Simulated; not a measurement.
**GeH₃− (triplet): one geometry, many settings at distance Ge1–H4 = 3.089 Å**

What do other methods and options give for GeH₃− (triplet) at this geometry, and how long do they take?

Method: the settings change from run to run; program: unnamed code, Gaussian basis.

24 further runs of the same task are left out: 8 for a known fault of the program, 1 for a mislabelled method, 13 that didn't finish, 2 set aside as unsound or not needed.

### 1 What is computed

The geometry derives from a PBE0/def2-TZVPD stationary point (not a proven minimum). One bond is set to the value named and the two fragments are kept rigid. No spin-orbit coupling is included. The filled d shell of Ge may be among the frozen orbitals whatever the setting's name suggests; the logs give the count.

4 atoms, charge -1, spin multiplicity 3.

Atoms are counted from 1 here; the program's logs count them from 0.

Bond lengths: Ge1–H2 1.687 Å, Ge1–H3 1.687 Å. Angles: H2–Ge1–H3 120.0°.

As a file:

```xyz
4
GeH3
Ge    0.0089    0.0164    0.0001
H     1.6948    0.0629   -0.0064
H    -0.8743    1.4532    0.0120
H    -1.4613   -2.7002   -0.0098
```

### 2 CISD/def2-SVPD

File in.yaml:

```yaml
crystal:
  periodic: [false, false, false]
  atoms:
    - {symbol: Ge, position_ang: [0.008892, 0.016430, 0.000060]}
    - {symbol: H, position_ang: [1.694797, 0.062918, -0.006440]}
    - {symbol: H, position_ang: [-0.874286, 1.453209, 0.011960]}
    - {symbol: H, position_ang: [-1.461335, -2.700232, -0.009830]}
basis:
  gaussian: {orbitals: def2-SVPD}
total_charge: -1
magnetization: {spin_polarized: false, initial_magnetization: 2}
correlation: {active_space: {ras: {orbitals: [3, 2, 43], electrons: 8, max_holes: 2, max_particles: 2}, fixed_orbitals: true}}
```

Command:

```sh
$ dft run in.yaml --threads 1 --pin off --events-out ev --progress --plain --max-ram 2393MiB
```

The program printed:

```text
Functional definition: HF
  name "HF"
  cite "Fock, Z. Phys. 61, 126 (1930) doi:10.1007/BF01340294"
  parent pbe
  exchange = exact_x
  correlation = 0
606 factors; integrals over basis functions are off by at most 9.8e-4 eV
mean field evaluation 1: about -56507.7887 eV, gradient 1.6e1 eV
mean field evaluation 2: about -56507.7899 eV, gradient 1.6e1 eV
mean field evaluation 4: about -56509.6388 eV, gradient 2.3e0 eV
mean field evaluation 8: about -56509.5954 eV, gradient 4.4e0 eV
mean field evaluation 16: about -56510.0236 eV, gradient 1.8e-4 eV
mean field evaluation 32: about -56510.0236 eV, gradient 2.7e-3 eV
mean field evaluation 64: about -56507.8533 eV, gradient 9.0e-1 eV
mean field -56510.02364399 eV, -2076.7050650469 hartree, gradient 1.9e-6 eV, S^2 2.000000; 5 other end points of the search recorded, 0 dependent functions left out
reference -56510.02364399 eV, -2076.7050650469 hartree; 19, 17 occupied and 43, 45 virtual orbitals, 606 factors
state -56513.54291039 eV, -2076.8343957017 hartree
Total energy: -56513.54291039 eV, -2076.8343957017 hartree
```

Run time: 2.7 s. Hardware: 1 thread of Arm Neoverse V2, shared host.

From the report: 39,592 determinants.

### 3 MP2 on ROHF/6-31G

in.yaml: that of step 2 with these lines changed.

```diff
@@ -8,5 +8,5 @@
 basis:
-  gaussian: {orbitals: def2-SVPD}
+  gaussian: {orbitals: 6-31G}
 total_charge: -1
 magnetization: {spin_polarized: false, initial_magnetization: 2}
-correlation: {active_space: {ras: {orbitals: [3, 2, 43], electrons: 8, max_holes: 2, max_particles: 2}, fixed_orbitals: true}}
+correlation: {method: mp2, electrons: outside_noble_gas}
```

Launched as before.

The program printed, shortened:

```text
Functional definition: HF
  name "HF"
  cite "Fock, Z. Phys. 61, 126 (1930) doi:10.1007/BF01340294"
  parent pbe
[...]
350 factors; integrals over basis functions are off by at most 5.8e-4 eV
[...]
mean field -56507.73085429 eV, -2076.6208065793 hartree, gradient 2.3e-6 eV, S^2 2.000000; 2 other end points of the search recorded, 0 dependent functions left out
14 core orbitals not correlated: weight in the atoms' cores, before any rotation towards them, 0.999 or more for the frozen orbitals, at most 0.001 for the correlated occupied ones
reference -56507.73085429 eV, -2076.6208065793 hartree; 5, 3 occupied and 16, 18 virtual orbitals, 350 factors
second order -1.36573729 eV of doubles, -0.04365490 eV of singles
Total energy: -56509.14024648 eV, -2076.6726007872 hartree
```

It took 0.51 s on 1 thread of Arm Neoverse V2, shared host.

### 4 MP2 on ROHF/def2-SVP

in.yaml: that of step 3 with these lines changed.

```diff
@@ -8,3 +8,3 @@
 basis:
-  gaussian: {orbitals: 6-31G}
+  gaussian: {orbitals: def2-SVP}
 total_charge: -1
@@ -12 +12,4 @@
 correlation: {method: mp2, electrons: outside_noble_gas}
+accuracy: high
+scf: {lower_state_search: off}
+output: {forces: true}
```

The command is unchanged.

The program printed, shortened:

```text
Functional definition: HF
  name "HF"
  cite "Fock, Z. Phys. 61, 126 (1930) doi:10.1007/BF01340294"
  parent pbe
[...]
845 factors; integrals over basis functions are off by at most 4.6e-9 eV
[...]
mean field -56509.93072294 eV, -2076.7016502614 hartree, gradient 6.0e-8 eV, S^2 2.000000; 0 other end points of the search recorded, 0 dependent functions left out
14 core orbitals not correlated: weight in the atoms' cores, before any rotation towards them, 1.000 or more for the frozen orbitals, at most 0.000 for the correlated occupied ones
reference -56509.93072294 eV, -2076.7016502614 hartree; 5, 3 occupied and 28, 30 virtual orbitals, 845 factors
second order -2.58876274 eV of doubles, -0.09046211 eV of singles
[...]
Total energy: -56512.60994779 eV, -2076.8001099583 hartree
Atom 0 at     0.008892     0.016430     0.000060 Å, force    -0.532089    -0.983187    -0.003579 eV/Å
Atom 1 at     1.694797     0.062918    -0.006440 Å, force    -0.849787     0.980054     0.009111 eV/Å
Atom 2 at    -0.874286     1.453209     0.011960 Å, force     1.285277    -0.175363    -0.006181 eV/Å
Atom 3 at    -1.461335    -2.700232    -0.009830 Å, force     0.096599     0.178495     0.000650 eV/Å
Dipole moment:     0.147456     0.272467     0.000992 e Å
Checks for a lower state left out: starts, cluster_reference, orbital_swaps, neighbouring_geometries, increment
```

Wall time 1.2 s (1 thread of Arm Neoverse V2, shared host).

### 5 CASSCF(2,7)/6-31G

in.yaml: that of step 4 with these lines changed.

```diff
@@ -8,8 +8,6 @@
 basis:
-  gaussian: {orbitals: def2-SVP}
+  gaussian: {orbitals: 6-31G, point_charges: [{charge: -1.00, position_ang: [5.997, 0.489, 0.222]}]}
 total_charge: -1
 magnetization: {spin_polarized: false, initial_magnetization: 2}
-correlation: {method: mp2, electrons: outside_noble_gas}
-accuracy: high
-scf: {lower_state_search: off}
-output: {forces: true}
+correlation: {active_space: {window: {electrons: 2, orbitals: 7}}}
+scf: {lower_state_search: full}
```

Launched as before.

The program printed:

```text
Functional definition: HF
  name "HF"
  cite "Fock, Z. Phys. 61, 126 (1930) doi:10.1007/BF01340294"
  parent pbe
  exchange = exact_x
  correlation = 0
350 factors; integrals over basis functions are off by at most 5.8e-4 eV
mean field evaluation 1: about -56503.0681 eV, gradient 1.4e1 eV
mean field evaluation 2: about -56503.1079 eV, gradient 1.4e1 eV
mean field evaluation 4: about -56505.0604 eV, gradient 2.6e0 eV
mean field evaluation 8: about -56505.3861 eV, gradient 1.3e0 eV
mean field evaluation 16: about -56505.4008 eV, gradient 2.4e-6 eV
mean field evaluation 32: about -56489.6632 eV, gradient 3.1e1 eV
mean field evaluation 64: about -56503.4654 eV, gradient 1.0e1 eV
mean field evaluation 96: about -56505.4008 eV, gradient 1.8e-3 eV
mean field -56505.40076128 eV, -2076.5351772409 hartree, gradient 2.4e-6 eV, S^2 2.000000; 6 other end points of the search recorded, 0 dependent functions left out
reference -56505.40076128 eV, -2076.5351772409 hartree; 19, 17 occupied and 16, 18 virtual orbitals, 350 factors
state -56505.40505623 eV, -2076.5353350772 hartree
Total energy: -56505.40505623 eV, -2076.5353350772 hartree
```

It took 4.8 s on 1 thread of Arm Neoverse V2, shared host.

From the report: 49 determinants; active occupations 1.00, 1.00, 0.00, 0.00, 0.00, 0.00, 0.00.

### 6 BCCD on ROHF/def2-mTZVP

File in.yaml:

```yaml
crystal:
  periodic: [false, false, false]
  atoms:
    - {symbol: Ge, position_ang: [0.008892, 0.016430, 0.000060]}
    - {symbol: H, position_ang: [1.694797, 0.062918, -0.006440]}
    - {symbol: H, position_ang: [-0.874286, 1.453209, 0.011960]}
    - {symbol: H, position_ang: [-1.461335, -2.700232, -0.009830]}
basis:
  gaussian: {orbitals: def2-mTZVP}
total_charge: -1
magnetization: {spin_polarized: false, initial_magnetization: 2}
correlation: {method: bccd, electrons: valence}
accuracy: high
```

The command is unchanged.

The program printed, shortened:

```text
Functional definition: HF
  name "HF"
  cite "Fock, Z. Phys. 61, 126 (1930) doi:10.1007/BF01340294"
  parent pbe
[...]
780 factors; integrals over basis functions are off by at most 4.4e-9 eV
[...]
mean field -56517.02451117 eV, -2076.9623421704 hartree, gradient 2.5e-8 eV, S^2 2.000000; 4 other end points of the search recorded, 0 dependent functions left out
[...]
determinant -56517.02451117 eV, -2076.9623421704 hartree, with singles and doubles -56523.08003587 eV, -2077.1848785985 hartree
determinant -56514.82552077 eV, -2076.8815307637 hartree, with singles and doubles -56520.81639621 eV, -2077.1016913753 hartree
determinant -56513.61435512 eV, -2076.8370212472 hartree, with singles and doubles -56519.70566901 eV, -2077.0608729037 hartree
9 core orbitals not correlated: weight in the atoms' cores, before any rotation towards them, 1.000 or more for the frozen orbitals, at most 0.000 for the correlated occupied ones
reference -56517.02451117 eV, -2076.9623421704 hartree; 10, 8 occupied and 26, 28 virtual orbitals, 780 factors
second order -5.47016796 eV of doubles, -0.09521053 eV of singles
cycle   1  -6.04540143 eV  change    1.0e-2 eV  update   1.1e-2
[...]
cycle  24  -6.03849987 eV  change  -7.1e-10 eV  update   1.2e-9
Total energy: -56523.06301104 eV, -2077.1842529476 hartree
```

It took 4.1 s on 1 thread of Arm Neoverse V2, shared host.

From the report: correlation -6.0385 eV; largest double amplitude 0.06.

### 7 MP2 on ROHF/def2-mTZVP

in.yaml: that of step 6 with these lines changed.

```diff
@@ -8,6 +8,6 @@
 basis:
-  gaussian: {orbitals: def2-mTZVP}
+  gaussian: {orbitals: def2-mTZVP, fitting: {mean_field: def2-universal-jkfit}}
 total_charge: -1
 magnetization: {spin_polarized: false, initial_magnetization: 2}
-correlation: {method: bccd, electrons: valence}
-accuracy: high
+correlation: {method: mp2, electrons: outside_noble_gas}
+output: {forces: true}
```

Same command.

The program printed, shortened:

```text
Functional definition: HF
  name "HF"
  cite "Fock, Z. Phys. 61, 126 (1930) doi:10.1007/BF01340294"
  parent pbe
[...]
320 factors; integrals over basis functions are off by at most 1.3e0 eV
[...]
mean field -56517.02336727 eV, -2076.9623001330 hartree, gradient 4.6e-7 eV, S^2 2.000000; 2 other end points of the search recorded, 0 dependent functions left out
[...]
14 core orbitals not correlated: weight in the atoms' cores, before any rotation towards them, 1.000 or more for the frozen orbitals, at most 0.000 for the correlated occupied ones
reference -56517.02336727 eV, -2076.9623001330 hartree; 5, 3 occupied and 26, 28 virtual orbitals, 320 factors
second order -2.19578723 eV of doubles, -0.09248175 eV of singles
[...]
Total energy: -56519.31163625 eV, -2077.0463924670 hartree
Atom 0 at     0.008892     0.016430     0.000060 Å, force    -0.581809    -1.075058    -0.003914 eV/Å
Atom 1 at     1.694797     0.062918    -0.006440 Å, force    -0.681003     0.958714     0.008309 eV/Å
Atom 2 at    -0.874286     1.453209     0.011960 Å, force     1.175096    -0.045737    -0.004985 eV/Å
Atom 3 at    -1.461335    -2.700232    -0.009830 Å, force     0.087716     0.162080     0.000590 eV/Å
Dipole moment:     0.121415     0.224348     0.000817 e Å
```

Run time: 0.81 s. Hardware: 1 thread of Arm Neoverse V2, shared host.

### 8 CISD/def2-mTZVP

in.yaml: that of step 7 with these lines changed.

```diff
@@ -8,6 +8,5 @@
 basis:
-  gaussian: {orbitals: def2-mTZVP, fitting: {mean_field: def2-universal-jkfit}}
+  gaussian: {orbitals: def2-mTZVP}
 total_charge: -1
 magnetization: {spin_polarized: false, initial_magnetization: 2}
-correlation: {method: mp2, electrons: outside_noble_gas}
-output: {forces: true}
+correlation: {active_space: {ras: {orbitals: [3, 2, 26], electrons: 8, max_holes: 2, max_particles: 2}, fixed_orbitals: true}}
```

Launched as before.

The program printed:

```text
Functional definition: HF
  name "HF"
  cite "Fock, Z. Phys. 61, 126 (1930) doi:10.1007/BF01340294"
  parent pbe
  exchange = exact_x
  correlation = 0
449 factors; integrals over basis functions are off by at most 3.2e-4 eV
mean field evaluation 1: about -56514.9725 eV, gradient 1.6e1 eV
mean field evaluation 2: about -56514.9729 eV, gradient 1.6e1 eV
mean field evaluation 4: about -56516.6804 eV, gradient 2.3e0 eV
mean field evaluation 8: about -56516.9155 eV, gradient 2.4e0 eV
mean field evaluation 16: about -56517.0244 eV, gradient 4.7e-7 eV
mean field evaluation 32: about -56516.7543 eV, gradient 2.9e0 eV
mean field -56517.02439964 eV, -2076.9623380718 hartree, gradient 4.7e-7 eV, S^2 2.000000; 2 other end points of the search recorded, 0 dependent functions left out
reference -56517.02439964 eV, -2076.9623380718 hartree; 19, 17 occupied and 26, 28 virtual orbitals, 449 factors
state -56519.88582863 eV, -2077.0674936474 hartree
Total energy: -56519.88582863 eV, -2077.0674936474 hartree
```

It took 1.1 s on 1 thread of Arm Neoverse V2, shared host.

From the report: 14,988 determinants.

### 9 BCCD/cc-pVDZ

File in.yaml:

```yaml
crystal:
  periodic: [false, false, false]
  atoms:
    - {symbol: Ge, position_ang: [0.008892, 0.016430, 0.000060]}
    - {symbol: H, position_ang: [1.694797, 0.062918, -0.006440]}
    - {symbol: H, position_ang: [-0.874286, 1.453209, 0.011960]}
    - {symbol: H, position_ang: [-1.461335, -2.700232, -0.009830]}
basis:
  gaussian: {orbitals: cc-pVDZ}
total_charge: -1
magnetization: {spin_polarized: true, initial_magnetization: 2}
hamiltonian: {xc: {name: B3LYP}}
correlation: {method: bccd, electrons: outside_noble_gas}
```

Same command.

The program printed, shortened:

```text
Functional definition: B3LYP
  name "B3LYP"
  cite "Stephens, Devlin, Chabalowski & Frisch, J. Phys. Chem. 98, 11623 (1994) doi:10.1021/j100096a001"
  cite "Becke, Phys. Rev. A 38, 3098 (1988) doi:10.1103/PhysRevA.38.3098"
  cite "Lee, Yang & Parr, Phys. Rev. B 37, 785 (1988) doi:10.1103/PhysRevB.37.785"
  cite "Vosko, Wilk & Nusair, Can. J. Phys. 58, 1200 (1980) doi:10.1139/p80-159"
[...]
461 factors; integrals over basis functions are off by at most 6.5e-4 eV
[...]
mean field -56564.15918938 eV, -2078.6945096457 hartree, gradient 1.1e-6 eV, S^2 2.008595; 2 other end points of the search recorded, 0 dependent functions left out
14 core orbitals not correlated: weight in the atoms' cores, before any rotation towards them, 0.999 or more for the frozen orbitals, at most 0.000 for the correlated occupied ones
reference -56515.83298722 eV, -2076.9185544730 hartree; 5, 3 occupied and 23, 25 virtual orbitals, 461 factors
second order -2.77811952 eV of doubles, -0.22961938 eV of singles
cycle   1  -3.46528664 eV  change   -5.1e-1 eV  update   6.6e-2
[...]
cycle  13  -3.67829315 eV  change    7.4e-6 eV  update   5.4e-6
WARN: these amplitudes may be one of several solutions (largest doubles amplitude 0.06, level shift 0.41 eV)
Total energy: -56519.51128038 eV, -2077.0537292531 hartree
```

Wall time 2.2 s (1 thread of Arm Neoverse V2, shared host).

From the report: ⟨S²⟩ of the determinant 2.009 (pure triplet: 2.00); correlation -3.6783 eV; largest double amplitude 0.06. The report flags that the cluster equations may have other roots.

### 10 BCCD(T) on UHF/STO-3G

in.yaml: that of step 9 with these lines changed.

```diff
@@ -8,6 +8,6 @@
 basis:
-  gaussian: {orbitals: cc-pVDZ}
+  gaussian: {orbitals: STO-3G}
 total_charge: -1
 magnetization: {spin_polarized: true, initial_magnetization: 2}
-hamiltonian: {xc: {name: B3LYP}}
-correlation: {method: bccd, electrons: outside_noble_gas}
+correlation: {method: bccd_t, electrons: all}
+scf: {lower_state_search: off}
```

Same command.

The program printed, shortened:

```text
Functional definition: HF
  name "HF"
  cite "Fock, Z. Phys. 61, 126 (1930) doi:10.1007/BF01340294"
  parent pbe
[...]
207 factors; integrals over basis functions are off by at most 1.5e-5 eV
[...]
mean field -55867.25269317 eV, -2053.0836682901 hartree, gradient 7.6e-6 eV, S^2 2.008007; 0 other end points of the search recorded, 0 dependent functions left out
reference -55867.25269317 eV, -2053.0836682901 hartree; 19, 17 occupied and 2, 4 virtual orbitals, 207 factors
second order -0.81557532 eV of doubles, -0.00000000 eV of singles
cycle   1  -1.08718998 eV  change   -2.7e-1 eV  update   5.2e-2
[...]
cycle  11  -1.26932100 eV  change    1.4e-5 eV  update   2.9e-5
perturbative correction -0.00529171 eV, -0.0001944666 hartree
Total energy: -55868.52730587 eV, -2053.1305094429 hartree
Checks for a lower state left out: stability, starts, cluster_reference, orbital_swaps, neighbouring_geometries, increment
```

Run time: 0.45 s. Hardware: 1 thread of Arm Neoverse V2, shared host.

From the report: ⟨S²⟩ of the determinant 2.008 (pure triplet: 2.00); correlation -1.2746 eV; largest double amplitude 0.07.

### 11 All runs side by side

 † marks a result that the program doubts.

| level | correlated | functions | energy (eV) | time |
| --- | --- | --- | --- | --- |
| CISD/def2-SVPD | outside noble gas | 62 | -56513.5429 | 2.7 s |
| MP2 on ROHF/6-31G | outside noble gas | 35 | -56509.1402 | 0.51 s |
| MP2 on ROHF/def2-SVP | outside noble gas | 47 | -56512.6099 | 1.2 s |
| CASSCF(2,7)/6-31G (beside a point charge) |  | 35 | -56505.4051 | 4.8 s |
| BCCD on ROHF/def2-mTZVP | valence | 45 | -56523.0630 | 4.1 s |
| MP2 on ROHF/def2-mTZVP | outside noble gas | 45 | -56519.3116 | 0.81 s |
| CISD/def2-mTZVP | outside noble gas | 45 | -56519.8858 | 1.1 s |
| BCCD/cc-pVDZ (on B3LYP orbitals) † | outside noble gas | 42 | -56519.5113 | 2.2 s |
| BCCD(T) on UHF/STO-3G | all | 21 | -55868.5273 | 0.45 s |

### 12 Results

| quantity | value |
| --- | --- |
| runs | 9 |
| quickest | BCCD(T) on UHF/STO-3G, 0.45 s |
| slowest | CASSCF(2,7)/6-31G (beside a point charge), 4.8 s |

Total energies in different bases, with other cores or another treatment of relativity can't be set against each other. CASSCF(2,7)/6-31G (beside a point charge) took 11 times as long as BCCD(T) on UHF/STO-3G; the jobs differ in more than the method.
